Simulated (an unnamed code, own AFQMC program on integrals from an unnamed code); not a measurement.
# WSi+ (quartet): AFQMC on the coupled-cluster ladder, def2-SVP, part 2 of 2

unnamed code, Gaussian basis, and an in-house AFQMC program on its integrals; all values are calculated; def2-SVP, frozen cores. Earlier steps stand in the parts before.

## (13) CCSD(T) on ROHF

The input, in.yaml:

```yaml
crystal:
  periodic: [false, false, false]
  atoms:
    - {symbol: W, position_ang: [0.000000, 0.000000, 0.000000]}
    - {symbol: Si, position_ang: [0.000000, 0.000000, 2.328000]}
basis:
  gaussian: {orbitals: def2-SVP}
total_charge: 1
magnetization: {spin_polarized: false, initial_magnetization: 3}
correlation: {method: ccsd_t, electrons: outside_noble_gas, hamiltonian_folder: ham}
```

On the command line:

```bash
dft run in.yaml --threads 1 --pin off --events-out ev --progress --plain --max-ram 1843MiB
```

Standard output (excerpt; [...] marks lines left out):

```text
Functional definition: HF
  name "HF"
  cite "Fock, Z. Phys. 61, 126 (1930) doi:10.1007/BF01340294"
  parent pbe
[...]
483 factors; integrals over basis functions are off by at most 1.0e-3 eV
[...]
mean field -9655.20554511 eV, -354.8222592495 hartree, gradient 3.1e-6 eV, S^2 3.750000; 32 other end points of the search recorded, 0 dependent functions left out
[...]
determinant -9655.20554511 eV, -354.8222592495 hartree, with singles and doubles -9660.62059634 eV, -355.0212587118 hartree
determinant -9655.03443660 eV, -354.8159711277 hartree, with singles and doubles -9660.50811982 eV, -355.0171252757 hartree
determinant -9654.54309703 eV, -354.7979147316 hartree, with singles and doubles -9660.09988950 eV, -355.0021230882 hartree
determinant -9654.47819803 eV, -354.7955297373 hartree, with singles and doubles -9659.70807132 eV, -354.9877240358 hartree
[...]
determinant -9655.03443660 eV, -354.8159711277 hartree, with singles and doubles -9660.51743493 eV, -355.0174675997 hartree
determinant -9654.54309703 eV, -354.7979147316 hartree, with singles and doubles -9660.13684186 eV, -355.0034810625 hartree
determinant -9654.28043972 eV, -354.7882622535 hartree, with singles and doubles -9660.24722900 eV, -355.0075377149 hartree
unrestricted determinant -9656.42055089 eV, -354.8669098884 hartree, S^2 5.5225
9 core orbitals not correlated: weight in the atoms' cores, before any rotation towards them, 0.999 or more for the frozen orbitals, at most 0.001 for the correlated occupied ones
reference -9655.20554511 eV, -354.8222592495 hartree; 6, 3 occupied and 35, 38 virtual orbitals, 483 factors
second order -4.72298617 eV of doubles, -0.03525219 eV of singles
cycle   1  -5.42891949 eV  change    2.3e-9 eV  update   6.8e-6
perturbative correction -0.33728926 eV, -0.0123951517 hartree
Total energy: -9660.97175387 eV, -355.0341635127 hartree
```

Wall time 28 s (1 thread of Arm Neoverse V1, shared host); peak memory 0.34 GiB.

From the report: correlation -5.7662 eV; T1 0.076; largest double amplitude 0.10.

This run also writes the integrals to the folder ham.

## (14) Phaseless AFQMC, CISD trial on ROHF

It reads the integrals that the CCSD(T) run on this determinant wrote.

On the command line:

```bash
afqmc ham --method phaseless --trial cisd --walkers 60 --populations 1 --least-time 40 --time-step 0.005 --steps-per-block 50 --equilibration-blocks 40 --max-blocks 300 --target-error 0.00036 --factor-cut 1e-05 --start spin_pure --seed 1699 --release-times 0.24,0.6,1.2,2,3,4.2 --release-step 0.04 --release-every 4 --taylor-order 6
```

Standard output:

```text
orbitals 41  electrons 6 3  factors 326 of 483
reference energy -354.82225925 Eh
CCSD correlation -0.19950890 Eh in 28 cycles, weight of the determinant in the CISD state 0.7654
energy of the start -355.021770 Eh
 block  time / (1/Eh)  mean weight  energy / Eh
     1     0.250  1.0002  -355.018847
     2     0.500  0.9992  -355.019524
     3     0.750  0.9980  -355.021868
     4     1.000  0.9996  -355.022192
     5     1.250  0.9991  -355.021586
     6     1.500  1.0003  -355.028239
     7     1.750  1.0003  -355.027720
     8     2.000  1.0002  -355.031373
     9     2.250  1.0000  -355.028653
    10     2.500  1.0006  -355.026900
    17     4.250  1.0009  -355.039316
    25     6.250  1.0003  -355.035180
    33     8.250  1.0010  -355.025921
    41    10.250  0.9997  -355.039232
    49    12.250  0.9988  -355.027258
    57    14.250  1.0032  -355.029498
    65    16.250  0.9994  -355.025165
    73    18.250  0.9997  -355.025095
    81    20.250  0.9995  -355.026637
    89    22.250  0.9995  -355.049134
    97    24.250  0.9997  -355.026938
   105    26.250  1.0003  -355.033974
   113    28.250  1.0004  -355.028036
   121    30.250  0.9990  -355.038246
   129    32.250  0.9979  -355.034384
   137    34.250  1.0005  -355.020215
   145    36.250  1.0020  -355.041757
   153    38.250  0.9977  -355.038218
   161    40.250  1.0030  -355.039309
   169    42.250  1.0026  -355.035458
   177    44.250  1.0001  -355.032257
   185    46.250  0.9987  -355.021499
   193    48.250  1.0008  -355.029692
   201    50.250  1.0042  -355.037913
   209    52.250  0.9989  -355.044584
   217    54.250  1.0002  -355.023804
   225    56.250  0.9996  -355.030345
   233    58.250  1.0027  -355.034105
   241    60.250  1.0010  -355.024302
   249    62.250  1.0000  -355.032278
   257    64.250  1.0015  -355.044257
   265    66.250  1.0011  -355.033350
   273    68.250  0.9991  -355.038882
   281    70.250  0.9991  -355.031828
   289    72.250  1.0006  -355.040398
   297    74.250  1.0005  -355.042922
   305    76.250  1.0010  -355.029158
   313    78.250  0.9982  -355.036686
   321    80.250  1.0017  -355.034954
   329    82.250  1.0010  -355.033988
   337    84.250  1.0002  -355.041426
blocks merged  error / Eh  count
     1  0.000415  300
     2  0.000510  150
     4  0.000573  75
     8  0.000591  37
    16  0.000618  18
    32  0.000745  9
released: time / (1/Eh)  energy / Eh  error  mean overlap
  0.24  -355.034730  0.000879  0.9950
  0.60  -355.035193  0.000860  1.0032
  1.20  -355.035735  0.000940  1.0090
  2.00  -355.035292  0.001216  1.0082
  3.00  -355.034802  0.001736  1.0023
  4.20  -355.036627  0.002949  0.9495
energy -355.034263 +/- 0.000618 Eh
```

Hardware: 1 thread of Arm Neoverse V1, shared host.

Energy -9660.9745 ± 0.0168 eV. Caveats: constraint bias not in the error; error above the target.

## (15) All levels side by side

On the UHF determinant, counted from CCSDT(Q) (a yardstick, not exact):

| level | energy (eV) | from CCSDT(Q) (meV) | statistical error (meV) |
| --- | --- | --- | --- |
| HF | -9656.0398 | +5103.1 |  |
| MP2 | -9659.5629 | +1580.0 |  |
| CCSD | -9660.7293 | +413.6 |  |
| CCSD(T) | -9660.9972 | +145.7 |  |
| CCSDT(Q) | -9661.1429 | 0.0 |  |
| Phaseless AFQMC, CISD trial, step 0.005, 60 walkers | -9661.0133 | +129.5 | 20.3 |

On the ROHF determinant, counted from CCSDT(Q) (a yardstick, not exact):

```csv
level,energy (eV),from CCSDT(Q) (meV),statistical error (meV)
HF,-9655.2055,+5883.8,
MP2,-9659.9638,+1125.5,
CCSD,-9660.6345,+454.8,
CCSD(T),-9660.9718,+117.6,
CCSDT(Q),-9661.0893,0.0,
"Phaseless AFQMC, CISD trial, step 0.005, 60 walkers",-9660.9745,+114.8,16.8
```

The functionals' totals stand on their own zeros and serve differences with other points: PBE -9684.949 eV; r2SCAN -9688.070 eV; PBE0 -9684.201 eV; B3LYP -9688.966 eV; wB97M-V -9684.722 eV; B2PLYP -9678.879 eV.

## (16) Results

What follows sums up all 2 parts.

| quantity | value |
| --- | --- |
| CCSD(T) on UHF from CCSDT(Q) | +145.7 meV |
| Phaseless AFQMC, CISD trial on UHF from CCSDT(Q) | +129.5 ± 20.3 meV |
| CCSD(T) on ROHF from CCSDT(Q) | +117.6 meV |
| Phaseless AFQMC, CISD trial on ROHF from CCSDT(Q) | +114.8 ± 16.8 meV |

**Reading.** On UHF the phaseless walk with the CISD trial lies +129.5 meV from CCSDT(Q), 6 times its error bar. On ROHF the phaseless walk with the CISD trial lies +114.8 meV from CCSDT(Q), 7 times its error bar. Error bars are statistical and leave out the constraint, the time step and what remains of the start. W carries a core potential, and spin-orbit coupling is left out.
